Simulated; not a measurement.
# Nb3RuC: one candidate of a structure search

Aim: relax a trial structure of Nb3RuC and see where it ends.

Method: DFT PBE, scalar-relativistic, plane waves, PAW.

## 1. Starting point

It takes space group Pm-3m (No. 221, cubic). Conventional cell: a = 3.957 Å, b = 3.957 Å, c = 3.957 Å, α = 90.00°, β = 90.00°, γ = 90.00°. Around Nb (site symmetry 4/mmm) lie 2 Ru at 1.98 Å and 8 Nb at 2.80 Å and 4 C at 2.80 Å. Ru (site symmetry m-3m) is surrounded by 6 Nb at 1.98 Å. C (site symmetry m-3m) is surrounded by 12 Nb at 2.80 Å.

Coordinates:

```
Nb Ru C
1.0
     3.95695    0.00000    0.00000
     0.00000    3.95695    0.00000
     0.00000    0.00000    3.95695
Nb Ru C
3 1 1
Cartesian
  1.9785 0.0000 1.9785
  1.9785 1.9785 0.0000
  0.0000 1.9785 1.9785
  1.9785 1.9785 1.9785
  0.0000 0.0000 0.0000
```

The cell is invented: species swapped into a database cell of KMgH3 (Pm-3m, No. 221), with C on the K sites, Ru on the Mg sites and Nb on the H sites. The dimensions are guesses.

## 2. The guess as it stands, on a coarse mesh

File input.yaml:

```yaml
crystal:
  lattice:
    - [3.95695238, 0.0, 0.0]
    - [0.0, 3.95695238, 0.0]
    - [0.0, 0.0, 3.95695238]
  atoms:
    - { symbol: Nb, position: [0.5, 0.0, 0.5] }
    - { symbol: Nb, position: [0.5, 0.5, 0.0] }
    - { symbol: Nb, position: [0.0, 0.5, 0.5] }
    - { symbol: Ru, position: [0.5, 0.5, 0.5] }
    - { symbol: C, position: [0.0, 0.0, 0.0] }
basis:
  ecutwfc: 420
kpoints:
  mp_grid: { grid: [4, 4, 4] }
hamiltonian:
  xc: pbe
scf:
  occupations: { method: gaussian, width: 0.1 }
  lower_state_search: "off"
output:
  forces: true
  stress: true
  eigenvalues: true
```

Launch:

```bash
dft run input.yaml --threads 1 --pin off --max-ram 2048MiB --backend cpu --events-out ev --progress --plain --runs-dir out
```

The log of the run (excerpt; [...] marks lines left out):

```text
Warning: RAYON_NUM_THREADS=1 ignored (pool sized by the plan → 1); use --threads N
[...]
Pseudopotentials: kind: paw
Pseudopotential: Nb, paw, valence charge 13, recommended cutoff 420 eV (normal), Nb.paw
Pseudopotential: Ru, paw, valence charge 16, recommended cutoff 420 eV (normal), Ru.paw
Pseudopotential: C, paw, valence charge 4, recommended cutoff 420 eV (normal), C.paw
Functional definition: PBE
[...]
Crystal: 5 atoms, lattice volume = 61.956 Å³
Basis set: ecut = 420 eV, 1213 PW (Γ), exchange–correlation on 54×54×54 points (8 copies of the dense FFT grid, shifted against one another)
Bands: 36, of which v1, the nominal top of the filled ones, is band 30 counted from 1 (29 counted from 0)
Symmetry: 48 space group operations
Space group: Pm-3m (ITA 221), of the structure as read, at distance tolerance 4.0e-5 Å
k-points: 10 of 64
[...]
SCF iter   1: F=—  HF=-19759.782094 eV  |F-HF|=—  |Δ(HF+E_count)|=         —  Δρ=2.79e-2  dr2=4.84e-1  ethr=1.77e-3  ⟨swp⟩=6.6  Hψ=1496  notcnv=0
[...]
SCF iter   7: F=-19759.682478 eV  HF=-19759.682478 eV  |F-HF|=1.26e-9  |Δ(HF+E_count)|=   1.31e-9  Δρ=4.03e-6  dr2=5.93e-9  ethr=1.69e-10  ⟨swp⟩=9.1  Hψ=1580  notcnv=0
[...]
SCF converged after 7 iterations
Free energy (F): -19759.682478 eV
[...]
E sigma→0 (E₀):  -19759.672406 eV
Entropy (-TS):   -0.020145 eV (-4.029 meV/atom)
Fermi energy:    23.235466 eV
[...]
--- Forces (eV/Å), atoms counted from 1 ---
  atom   1  Nb     0.00000000    -0.00000000    -0.00000000
  atom   2  Nb     0.00000000    -0.00000000     0.00000000
  atom   3  Nb     0.00000000     0.00000000     0.00000000
  atom   4  Ru     0.00000000    -0.00000000     0.00000000
  atom   5  C     -0.00000000     0.00000000     0.00000000
[...]
--- Stress (GPa, compression-positive) ---
      177.446404       0.000000       0.000000
        0.000000     177.446404       0.000000
        0.000000       0.000000     177.446404
  P = ⅓ Tr σ = 177.4464 GPa (1774.464 kbar)
--- Band table (eV; the first three rows and the last of 10) ---
[...]
```

Wall time 1.5 s (1 thread of Arm Neoverse V2, shared host); peak memory 0.31 GiB.

From the probe: pressure 177.4 GPa, largest force 0.00 eV/Å, gap on this mesh none (metal). A cheap, loose relaxation comes first.

## 3. Coarse relaxation

Changes to input.yaml since step 2:

```diff
@@ -24 +24,6 @@
   eigenvalues: true
+relax:
+  adjacent_minimum: "off"
+  f_tol: 0.04
+  max_steps: 70
+  cell: { stress_tol: 0.4 }
```

Launch:

```bash
dft run input.yaml --threads 1 --pin off --max-ram 2048MiB --backend cpu --events-out ev --progress --plain --runs-dir out
```

The log of the run:

```text
Warning: RAYON_NUM_THREADS=1 ignored (pool sized by the plan → 1); use --threads N
Engine: dft, aarch64-unknown-linux-gnu
Pseudopotentials: kind: paw
Pseudopotential: Nb, paw, valence charge 13, recommended cutoff 420 eV (normal), Nb.paw
Pseudopotential: Ru, paw, valence charge 16, recommended cutoff 420 eV (normal), Ru.paw
Pseudopotential: C, paw, valence charge 4, recommended cutoff 420 eV (normal), C.paw
Functional definition: PBE
  parameter kappa = 0.804
  parameter beta = 0.06672455060314922
  exchange = pbe_x(kappa = kappa, mu = beta*pi^2/3)
  correlation = pbe_c(beta = beta)
Crystal: 5 atoms, lattice volume = 61.956 Å³
Basis set: ecut = 420 eV, 1213 PW (Γ), exchange–correlation on 54×54×54 points (8 copies of the dense FFT grid, shifted against one another)
Bands: 36, of which v1, the nominal top of the filled ones, is band 30 counted from 1 (29 counted from 0)
Symmetry: 48 space group operations
Space group: Pm-3m (ITA 221), of the structure as read, at distance tolerance 4.0e-5 Å
k-points: 10 of 64
Non-local potential: Nb, projectors of the file, l = 0: 3, l = 1: 2, l = 2: 2, l = 3: 1
Non-local potential: Ru, projectors of the file, l = 0: 3, l = 1: 2, l = 2: 2, l = 3: 1
Non-local potential: C, projectors of the file, l = 0: 2, l = 1: 2, l = 2: 1
PAW form: soft (Blöchl's): semilocal exchange-correlation on the pseudo side does not see the compensation charge
PAW one-centre angular grid: Nb, 590 points (default); XC on 64 Gauss nodes
PAW one-centre angular grid: Ru, 590 points (default); XC on 64 Gauss nodes
PAW one-centre angular grid: C, 110 points (default); XC on 64 Gauss nodes
Initial density: superposition of atomic densities (neutral atoms: chi_scale 0, normalization atom), corrected by the library's trained network
Initial wavefunctions: pseudopotential atomic-orbital guess
Functional: x = pbe(κ = 0.804, μ = 0.2195149727645171), c = pbe(β = 0.06672455060314922)
SCF iter   1: F=—  HF=-19759.782091 eV  |F-HF|=—  |Δ(HF+E_count)|=         —  Δρ=2.79e-2  dr2=4.84e-1  ethr=1.77e-3  ⟨swp⟩=6.6  Hψ=1496  notcnv=0
preconditioner: auto → Kerker (q_TF=auto, 2.706 Å⁻¹)  [metal: Δε(μ)=0.077 eV  Ē_g=7.197 eV  σ=0.100 eV  W_gap=0.37  n_scr=18 (ndim 8)  ℏωp=24.5 eV  f_vac=0.000  D(μ)=3.49/eV (n_scr^D=32)]
SCF iter   2: F=—  HF=-19759.703878 eV  |F-HF|=—  |Δ(HF+E_count)|=   7.82e-2  Δρ=1.13e-2  dr2=4.72e-2  ethr=8.20e-4  ⟨swp⟩=2.1  Hψ=732  notcnv=0  defer=10
preconditioner: auto → Resta (q_TF=auto, 2.706 Å⁻¹)  ε∞=12.9  [insulator: Δε(μ)=0.159 eV  Ē_g=7.094 eV  σ=0.100 eV  W_gap=0.60  n_scr=18 (ndim 8)  ℏωp=24.5 eV  f_vac=0.000  D(μ)=4.10/eV (n_scr^D=32)  ε∞_Penn≈12.9]
SCF iter   3: F=—  HF=-19759.683776 eV  |F-HF|=—  |Δ(HF+E_count)|=   2.01e-2  Δρ=4.98e-3  dr2=1.00e-2  ethr=8.01e-5  ⟨swp⟩=2.0  Hψ=597  notcnv=0  defer=10
SCF iter   4: F=—  HF=-19759.682173 eV  |F-HF|=—  |Δ(HF+E_count)|=   1.60e-3  Δρ=7.34e-4  dr2=3.00e-4  ethr=1.70e-5  ⟨swp⟩=2.0  Hψ=642  notcnv=0  defer=10
SCF iter   5: F=—  HF=-19759.682162 eV  |F-HF|=—  |Δ(HF+E_count)|=   1.05e-5  Δρ=1.32e-4  dr2=8.63e-6  ethr=5.08e-7  ⟨swp⟩=2.0  Hψ=482  notcnv=0  defer=10
SCF iter   6: F=—  HF=-19759.682478 eV  |F-HF|=—  |Δ(HF+E_count)|=   3.16e-4  Δρ=3.17e-5  dr2=3.77e-7  ethr=1.46e-8  ⟨swp⟩=2.0  Hψ=651  notcnv=0  defer=10
SCF iter   7: F=-19759.682478 eV  HF=-19759.682478 eV  |F-HF|=1.24e-9  |Δ(HF+E_count)|=   1.10e-9  Δρ=4.03e-6  dr2=5.93e-9  ethr=1.69e-10  ⟨swp⟩=9.1  Hψ=1580  notcnv=0
SCF 1 converged in 7 iterations: F = -19759.682478 eV  dr2 = 5.93e-9
relax step   1: F+E_penalty+E_count = -19759.68247820 eV  Δ(F+E_penalty+E_count) = +0.000e0 eV  max|allowed force component| = 4.893e-28 eV/Å  Δτ_max = 0.0000 Å  P = +177.446 GPa  Ω = 61.956 Å³  (7 SCF iters, dr2 threshold 1.00e-7 eV, accepted)
Crystal: 5 atoms, lattice volume = 71.466 Å³
Basis set: ecut = 420 eV, 1365 PW (Γ), exchange–correlation on 54×54×54 points (8 copies of the dense FFT grid, shifted against one another)
Initial density: handed on by an earlier stage of this run
Initial wavefunctions: those handed on with the density
iter 1 solved again at ethr=5.78e-4 eV; its pass at ethr=3.10e-3 eV (dr2=3.41e-1 eV) is discarded
SCF iter   1: F=—  HF=-19767.610917 eV  |F-HF|=—  |Δ(HF+E_count)|=         —  Δρ=1.71e-2  dr2=3.30e-1  ethr=5.78e-4  ⟨swp⟩=1.0  Hψ=1791  notcnv=0
preconditioner: auto → Resta (q_TF=auto, 2.643 Å⁻¹)  ε∞=14.8  [insulator: Δε(μ)=0.150 eV  Ē_g=6.149 eV  σ=0.100 eV  W_gap=0.59  n_scr=26 (ndim 8)  ℏωp=22.8 eV  f_vac=0.000  D(μ)=4.85/eV (n_scr^D=56)  ε∞_Penn≈14.8]
SCF iter   2: F=—  HF=-19767.564930 eV  |F-HF|=—  |Δ(HF+E_count)|=   4.60e-2  Δρ=7.08e-3  dr2=5.90e-2  ethr=5.59e-4  ⟨swp⟩=1.9  Hψ=506  notcnv=0
preconditioner: auto → Kerker (q_TF=auto, 2.643 Å⁻¹)  [metal: Δε(μ)=0.145 eV  Ē_g=6.164 eV  σ=0.100 eV  W_gap=0.48  n_scr=26 (ndim 8)  ℏωp=22.8 eV  f_vac=0.000  D(μ)=4.85/eV (n_scr^D=56)]
SCF iter   3: F=—  HF=-19767.552795 eV  |F-HF|=—  |Δ(HF+E_count)|=   1.21e-2  Δρ=1.90e-3  dr2=3.67e-3  ethr=9.99e-5  ⟨swp⟩=2.3  Hψ=555  notcnv=0
SCF iter   4: F=—  HF=-19767.551804 eV  |F-HF|=—  |Δ(HF+E_count)|=   9.91e-4  Δρ=4.07e-4  dr2=1.33e-4  ethr=6.23e-6  ⟨swp⟩=2.3  Hψ=530  notcnv=0
SCF iter   5: F=—  HF=-19767.552152 eV  |F-HF|=—  |Δ(HF+E_count)|=   3.48e-4  Δρ=9.35e-5  dr2=6.14e-6  ethr=2.26e-7  ⟨swp⟩=2.0  Hψ=603  notcnv=0
SCF iter   6: F=—  HF=-19767.552152 eV  |F-HF|=—  |Δ(HF+E_count)|=   5.99e-8  Δρ=2.95e-5  dr2=6.67e-7  ethr=8.47e-10  ⟨swp⟩=8.2  Hψ=1661  notcnv=0
SCF iter   7: F=-19767.552152 eV  HF=-19767.552152 eV  |F-HF|=1.75e-9  |Δ(HF+E_count)|=   7.27e-8  Δρ=5.08e-6  dr2=1.42e-8  ethr=8.47e-10  ⟨swp⟩=4.2  Hψ=1129  notcnv=0
SCF 2 converged in 7 iterations: F = -19767.552152 eV  dr2 = 1.42e-8
relax step   2: F+E_penalty+E_count = -19767.55215156 eV  Δ(F+E_penalty+E_count) = -7.870e0 eV  max|allowed force component| = 1.345e-29 eV/Å  Δτ_max = 0.0000 Å  P = +96.713 GPa  Ω = 71.466 Å³  energy of the carried Pulay correction = -9.241e-3 eV  (7 SCF iters, dr2 threshold 5.00e-7 eV, accepted)
Crystal: 5 atoms, lattice volume = 81.902 Å³
Basis set: ecut = 420 eV, 1575 PW (Γ), exchange–correlation on 54×54×54 points (8 copies of the dense FFT grid, shifted against one another)
iter 1 solved again at ethr=1.69e-4 eV; its pass at ethr=3.10e-3 eV (dr2=9.98e-2 eV) is discarded
SCF iter   1: F=—  HF=-19772.291377 eV  |F-HF|=—  |Δ(HF+E_count)|=         —  Δρ=1.16e-2  dr2=9.57e-2  ethr=1.69e-4  ⟨swp⟩=2.0  Hψ=1782  notcnv=0
preconditioner: auto → Resta (q_TF=auto, 2.583 Å⁻¹)  ε∞=16.4  [insulator: Δε(μ)=0.104 eV  Ē_g=5.429 eV  σ=0.100 eV  W_gap=0.51  n_scr=26 (ndim 8)  ℏωp=21.3 eV  f_vac=0.000  D(μ)=6.22/eV (n_scr^D=80)  ε∞_Penn≈16.4]
SCF iter   2: F=—  HF=-19772.276866 eV  |F-HF|=—  |Δ(HF+E_count)|=   1.45e-2  Δρ=5.84e-3  dr2=2.42e-2  ethr=1.62e-4  ⟨swp⟩=1.8  Hψ=545  notcnv=0
preconditioner: auto → Kerker (q_TF=auto, 2.583 Å⁻¹)  [metal: Δε(μ)=0.101 eV  Ē_g=5.409 eV  σ=0.100 eV  W_gap=0.48  n_scr=26 (ndim 8)  ℏωp=21.3 eV  f_vac=0.000  D(μ)=6.19/eV (n_scr^D=80)]
SCF iter   3: F=—  HF=-19772.271709 eV  |F-HF|=—  |Δ(HF+E_count)|=   5.16e-3  Δρ=8.69e-4  dr2=3.44e-4  ethr=4.11e-5  ⟨swp⟩=2.9  Hψ=665  notcnv=0
SCF iter   4: F=—  HF=-19772.272265 eV  |F-HF|=—  |Δ(HF+E_count)|=   5.55e-4  Δρ=2.48e-4  dr2=3.44e-5  ethr=5.83e-7  ⟨swp⟩=2.1  Hψ=516  notcnv=0
SCF iter   5: F=—  HF=-19772.272274 eV  |F-HF|=—  |Δ(HF+E_count)|=   9.45e-6  Δρ=4.42e-5  dr2=1.08e-6  ethr=5.83e-8  ⟨swp⟩=2.1  Hψ=488  notcnv=0
SCF iter   6: F=-19772.272275 eV  HF=-19772.272275 eV  |F-HF|=2.35e-8  |Δ(HF+E_count)|=   5.04e-7  Δρ=7.35e-6  dr2=5.52e-8  ethr=8.47e-10  ⟨swp⟩=5.1  Hψ=1521  notcnv=0
the search or the solves at the SCF's close seem to have found levels that the self-consistency loop had missed (the run counts 1). By its estimate they hold under 1e-12 electrons; where the run keeps them, the occupations were computed again with them
SCF 3 converged in 6 iterations: F = -19772.272275 eV  dr2 = 5.52e-8
relax step   3: F+E_penalty+E_count = -19772.27227452 eV  Δ(F+E_penalty+E_count) = -4.720e0 eV  max|allowed force component| = 6.062e-29 eV/Å  Δτ_max = 0.0000 Å  P = +51.044 GPa  Ω = 81.902 Å³  energy of the carried Pulay correction = -1.799e-2 eV  (6 SCF iters, dr2 threshold 5.00e-7 eV, accepted)
[... 11 lines left out ...]
relax step   4: F+E_penalty+E_count = -19774.69661217 eV  Δ(F+E_penalty+E_count) = -2.424e0 eV  max|allowed force component| = 3.850e-29 eV/Å  Δτ_max = 0.0000 Å  P = +18.295 GPa  Ω = 93.614 Å³  energy of the carried Pulay correction = -2.644e-2 eV  (6 SCF iters, dr2 threshold 5.00e-7 eV, accepted)
[... 11 lines left out ...]
relax step   5: F+E_penalty+E_count = -19775.18097571 eV  Δ(F+E_penalty+E_count) = -4.844e-1 eV  max|allowed force component| = 1.265e-29 eV/Å  Δτ_max = 0.0000 Å  P = +1.859 GPa  Ω = 101.721 Å³  energy of the carried Pulay correction = -3.160e-2 eV  (6 SCF iters, dr2 threshold 5.00e-7 eV, accepted)
[... 12 lines left out ...]
relax step   6: F+E_penalty+E_count = -19775.18657277 eV  Δ(F+E_penalty+E_count) = -5.597e-3 eV  max|allowed force component| = 1.499e-29 eV/Å  Δτ_max = 0.0000 Å  P = +0.127 GPa  Ω = 102.727 Å³  energy of the carried Pulay correction = -3.221e-2 eV  (6 SCF iters, dr2 threshold 5.00e-7 eV, accepted)
[... 12 lines left out ...]
relax step   7: F+E_penalty+E_count = -19775.56358365 eV  Δ(F+E_penalty+E_count) = -3.770e-1 eV  max|allowed force component| = 1.513e-29 eV/Å  Δτ_max = 0.0000 Å  P = +5.043 GPa  Ω = 102.727 Å³  stress off target by 5.04e0 GPa  SCF on the basis re-selected at this cell (its energy is not comparable with the rows above)  (7 SCF iters)
[... 13 lines left out ...]
relax step   8: F+E_penalty+E_count = -19775.62084098 eV  Δ(F+E_penalty+E_count) = -5.726e-2 eV  max|allowed force component| = 7.241e-29 eV/Å  Δτ_max = 0.0000 Å  P = +1.206 GPa  Ω = 105.803 Å³  energy of the carried Pulay correction = -1.543e-3 eV  (6 SCF iters, dr2 threshold 5.00e-7 eV, accepted)
[... 11 lines left out ...]
relax step   9: F+E_penalty+E_count = -19775.62432175 eV  Δ(F+E_penalty+E_count) = -3.481e-3 eV  max|allowed force component| = 1.022e-29 eV/Å  Δτ_max = 0.0000 Å  P = +0.094 GPa  Ω = 106.809 Å³  energy of the carried Pulay correction = -2.119e-3 eV  (6 SCF iters, dr2 threshold 5.00e-7 eV, accepted)
iter 1 solved again at ethr=1.82e-7 eV; its pass at ethr=3.10e-3 eV (dr2=1.08e-4 eV) is discarded
SCF iter   1: F=—  HF=-19775.626137 eV  |F-HF|=—  |Δ(HF+E_count)|=         —  Δρ=1.06e-4  dr2=2.88e-6  ethr=1.82e-7  ⟨swp⟩=3.1  Hψ=2283  notcnv=0
preconditioner: auto → Resta (q_TF=auto, 2.471 Å⁻¹)  ε∞=21.4  [insulator: Δε(μ)=0.115 eV  Ē_g=4.130 eV  σ=0.100 eV  W_gap=0.51  n_scr=26 (ndim 8)  ℏωp=18.7 eV  f_vac=0.000  D(μ)=7.40/eV (n_scr^D=80)  ε∞_Penn≈21.4]
SCF iter   2: F=—  HF=-19775.626286 eV  |F-HF|=—  |Δ(HF+E_count)|=   1.49e-4  Δρ=5.35e-5  dr2=4.36e-7  ethr=4.88e-9  ⟨swp⟩=2.0  Hψ=537  notcnv=0
SCF iter   3: F=—  HF=-19775.626291 eV  |F-HF|=—  |Δ(HF+E_count)|=   4.89e-6  Δρ=9.75e-6  dr2=2.99e-8  ethr=7.39e-10  ⟨swp⟩=2.0  Hψ=511  notcnv=0
SCF iter   4: F=—  HF=-19775.626291 eV  |F-HF|=—  |Δ(HF+E_count)|=   1.11e-7  Δρ=2.97e-6  dr2=3.52e-9  ethr=5.06e-11  ⟨swp⟩=2.0  Hψ=497  notcnv=0
iter 5 did not close the SCF: its close was put off for the readings that it lacked (scf_convergence_deferred on its scf_iter line)
SCF iter   5: F=-19775.626291 eV  HF=-19775.626291 eV  |F-HF|=7.28e-12  |Δ(HF+E_count)|=   9.05e-9  Δρ=2.30e-7  dr2=4.13e-11  ethr=5.97e-12  ⟨swp⟩=2.0  Hψ=529  notcnv=0
SCF iter   6: F=-19775.626291 eV  HF=-19775.626291 eV  |F-HF|=3.64e-12  |Δ(HF+E_count)|=  1.09e-11  Δρ=5.14e-8  dr2=2.19e-12  ethr=1.00e-12  ⟨swp⟩=2.0  Hψ=920  notcnv=0
SCF 10 converged in 6 iterations: F = -19775.626291 eV  dr2 = 2.19e-12
relax step  10: F+E_penalty+E_count = -19775.62629072 eV  Δ(F+E_penalty+E_count) = -1.969e-3 eV  max|allowed force component| = 9.716e-30 eV/Å  Δτ_max = 0.0000 Å  P = +0.080 GPa  Ω = 106.809 Å³  stress off target by 8.00e-2 GPa  SCF on the basis re-selected at this cell (its energy is not comparable with the rows above)  (6 SCF iters)
basis re-selected at this cell: Δ(F+E_penalty+E_count) = -1.969e-3 eV, ΔP = -0.014 GPa vs the last step (what re-selecting the basis moved, of the pressure what is left beyond the Pulay correction that the steps carried, after the strain that the cell walked since its last selection, with what the two solves' SCF thresholds leave and, on support functions, any second-order correction that the steps lacked; it is no measure of the basis error at this ecutwfc). This SCF's stress stands 8.00e-2 GPa from its target on what of the cell is left free (relax.cell.stress_tol is 4.00e-1 GPa) and its largest allowed force component is 9.72e-30 eV/Å (relax.f_tol is 4.00e-2 eV/Å): within both
SCF converged after 6 iterations
Free energy (F): -19775.626291 eV
Harris-Foulkes:  -19775.626291 eV  (|F-HF|=3.64e-12)
Internal energy: -19775.589314 eV  (E = F + TS)
E sigma→0 (E₀):  -19775.607802 eV
Entropy (-TS):   -0.036977 eV (-7.395 meV/atom)
Fermi energy:    11.931269 eV
--- Per-component energies (eV) ---
  E_band       = -690.129253
  E_kinetic    = 1765.790325
  E_local      = -6040.276889  (includes V_loc(G=0)·N_el)
  E_nonlocal   = 735.546944
  E_hartree    = 2162.027573
  E_xc         = -755.024171
  E_vxc        = -923.853801  (∫ρ·V_xc dr)
  E_paw        = -12780.100898  (= ΣΔE_a)
  E_vpaw       = -551.390873  (= ΣTr[D̂ρ^β])
  E_aug_tail   = -0.000150  (compensation charges beyond the density's cutoff)
  E_ewald      = -4863.552048
  E_smearing   = -0.036977  (= −TS)
  E_closure    = -0.000000  (closes the sum)
  Σ components = -19775.626291   (vs F -19775.626291, Δ=0.00e0)
--- Forces (eV/Å), atoms counted from 1 ---
  atom   1  Nb     0.00000000    -0.00000000     0.00000000
  atom   2  Nb     0.00000000     0.00000000     0.00000000
  atom   3  Nb     0.00000000     0.00000000     0.00000000
  atom   4  Ru     0.00000000     0.00000000     0.00000000
  atom   5  C     -0.00000000    -0.00000000    -0.00000000
  max |Σ_I F_I| component: 3.43e-29 eV/Å
--- Stress (GPa, compression-positive) ---
        0.080048      -0.000000       0.000000
       -0.000000       0.080048      -0.000000
        0.000000      -0.000000       0.080048
  P = ⅓ Tr σ = 0.0800 GPa (0.800 kbar)
--- Band table (eV; the first three rows and the last of 10) ---
  k-point 0: bands = ["-61.3010", "-43.6561", "-43.6258", "-43.6258", "-31.5429", "-31.5429", "-31.5429", "-19.7333", "-19.7333", "-19.7333", "-19.6357", "-19.6357", "-19.6357", "-19.5414", "-19.5414", "-19.5414", "3.0170", "6.5482", "6.5482", "6.5482", "6.6943", "6.6943", "7.0003", "10.2971", "10.2971", "10.7977", "11.1878", "11.1878", "11.1878", "12.6324", "12.6324", "12.6324", "14.3640", "14.4426", "14.4426", "14.4426"]
  k-point 1: bands = ["-61.3007", "-43.6552", "-43.6350", "-43.6258", "-31.5424", "-31.5424", "-31.4901", "-19.7711", "-19.7194", "-19.7194", "-19.6432", "-19.6432", "-19.6371", "-19.6286", "-19.5516", "-19.5516", "3.1534", "6.5836", "6.7124", "6.8142", "6.9180", "6.9180", "7.8430", "9.5486", "10.6992", "10.8878", "10.8878", "10.9339", "12.0782", "12.4698", "12.4698", "12.4784", "13.4534", "13.4534", "13.8136", "14.4437"]
  k-point 2: bands = ["-61.3005", "-43.6527", "-43.6459", "-43.6257", "-31.5420", "-31.5420", "-31.4366", "-19.8532", "-19.6978", "-19.6978", "-19.6709", "-19.6588", "-19.6588", "-19.6385", "-19.5616", "-19.5616", "3.3019", "6.6200", "6.7299", "6.7335", "7.4020", "7.4020", "8.7009", "10.4284", "10.9450", "10.9450", "11.0741", "11.0741", "11.2010", "11.3556", "12.0301", "12.3284", "12.4418", "12.9744", "13.8782", "13.8782"]
  k-point 9: bands = ["-61.2995", "-43.6525", "-43.6525", "-43.6525", "-31.4351", "-31.4351", "-31.4351", "-20.0006", "-19.7778", "-19.7778", "-19.7709", "-19.7709", "-19.7709", "-19.5495", "-19.5495", "-19.5495", "3.3812", "8.5745", "8.5745", "8.5745", "9.1253", "9.1253", "9.1253", "9.8123", "9.8123", "11.0052", "11.0052", "11.0052", "11.3034", "11.3034", "11.3034", "11.4005", "11.9037", "12.3243", "12.3243", "12.3243"]
--- Relaxed structure (8 steps of the walk, 8 accepted, 2 SCFs on fresh bases) ---
  F+E_penalty+E_count = -19775.62629072 eV   max|allowed force component| = 9.716e-30 eV/Å   (the final SCF, on the basis selected at the relaxed cell)
  cell:  # Å, volume = 106.8093 Å³
    - [4.744637010641717, -5.0876649364229476e-33, 1.6691392851356046e-33]
    - [-5.617295671129438e-33, 4.744637010641717, -1.0271626370065257e-33]
    - [1.6691392851356046e-33, -1.0271626370065257e-33, 4.744637010641717]
  atoms:
    - { symbol: Nb, position: [0.5, -2.758082981561137e-35, 0.5] }
    - { symbol: Nb, position: [0.5, 0.5, 4.380484735445686e-35] }
    - { symbol: Nb, position: [-2.5633947711116173e-34, 0.5, 0.5] }
    - { symbol: Ru, position: [0.5, 0.5, 0.5] }
    - { symbol: C, position: [-9.409930172409814e-35, 5.353925787760504e-35, -4.867205261495039e-36] }
```

Run time: 17 s. Hardware: 1 thread of Arm Neoverse V2, shared host; peak memory 0.38 GiB.

Step by step:

| step | E - E(step 1) (eV/cell) | largest force component (eV/Å) | pressure (GPa) | volume (Å³) |
| --- | --- | --- | --- | --- |
| 1 | 0.0000 | 0.0000 | 177.45 | 61.96 |
| 2 | -7.8697 | 0.0000 | 96.71 | 71.47 |
| 3 | -12.5898 | 0.0000 | 51.04 | 81.90 |
| 4 | -15.0141 | 0.0000 | 18.29 | 93.61 |
| 5 | -15.4985 | 0.0000 | 1.86 | 101.72 |
| 6 | -15.5041 | 0.0000 | 0.13 | 102.73 |
| 7 | -15.8811 | 0.0000 | 5.04 | 102.73 |
| 8 | -15.9384 | 0.0000 | 1.21 | 105.80 |
| 9 | -15.9418 | 0.0000 | 0.09 | 106.81 |
| 10 | -15.9438 | 0.0000 | 0.08 | 106.81 |

Step 1 is the start. Steps 7, 10 each repeat the geometry before them on a plane-wave basis chosen anew, so the energy can jump there without any move.

|  | before | after | change |
| --- | --- | --- | --- |
| a (Å) | 3.957 | 4.745 | +19.9 % |
| b (Å) | 3.957 | 4.745 | +19.9 % |
| c (Å) | 3.957 | 4.745 | +19.9 % |
| volume (Å³/atom) | 12.39 | 21.36 | +72.4 % |
| shortest distance (Å) | 1.978 | 2.372 | +19.9 % |
| space group (0.01 Å) | Pm-3m | Pm-3m | same |

Forces and stress were held to the start's 48 operations: a distortion of lower symmetry was not tested.

(Continued in part 2 of 2.)
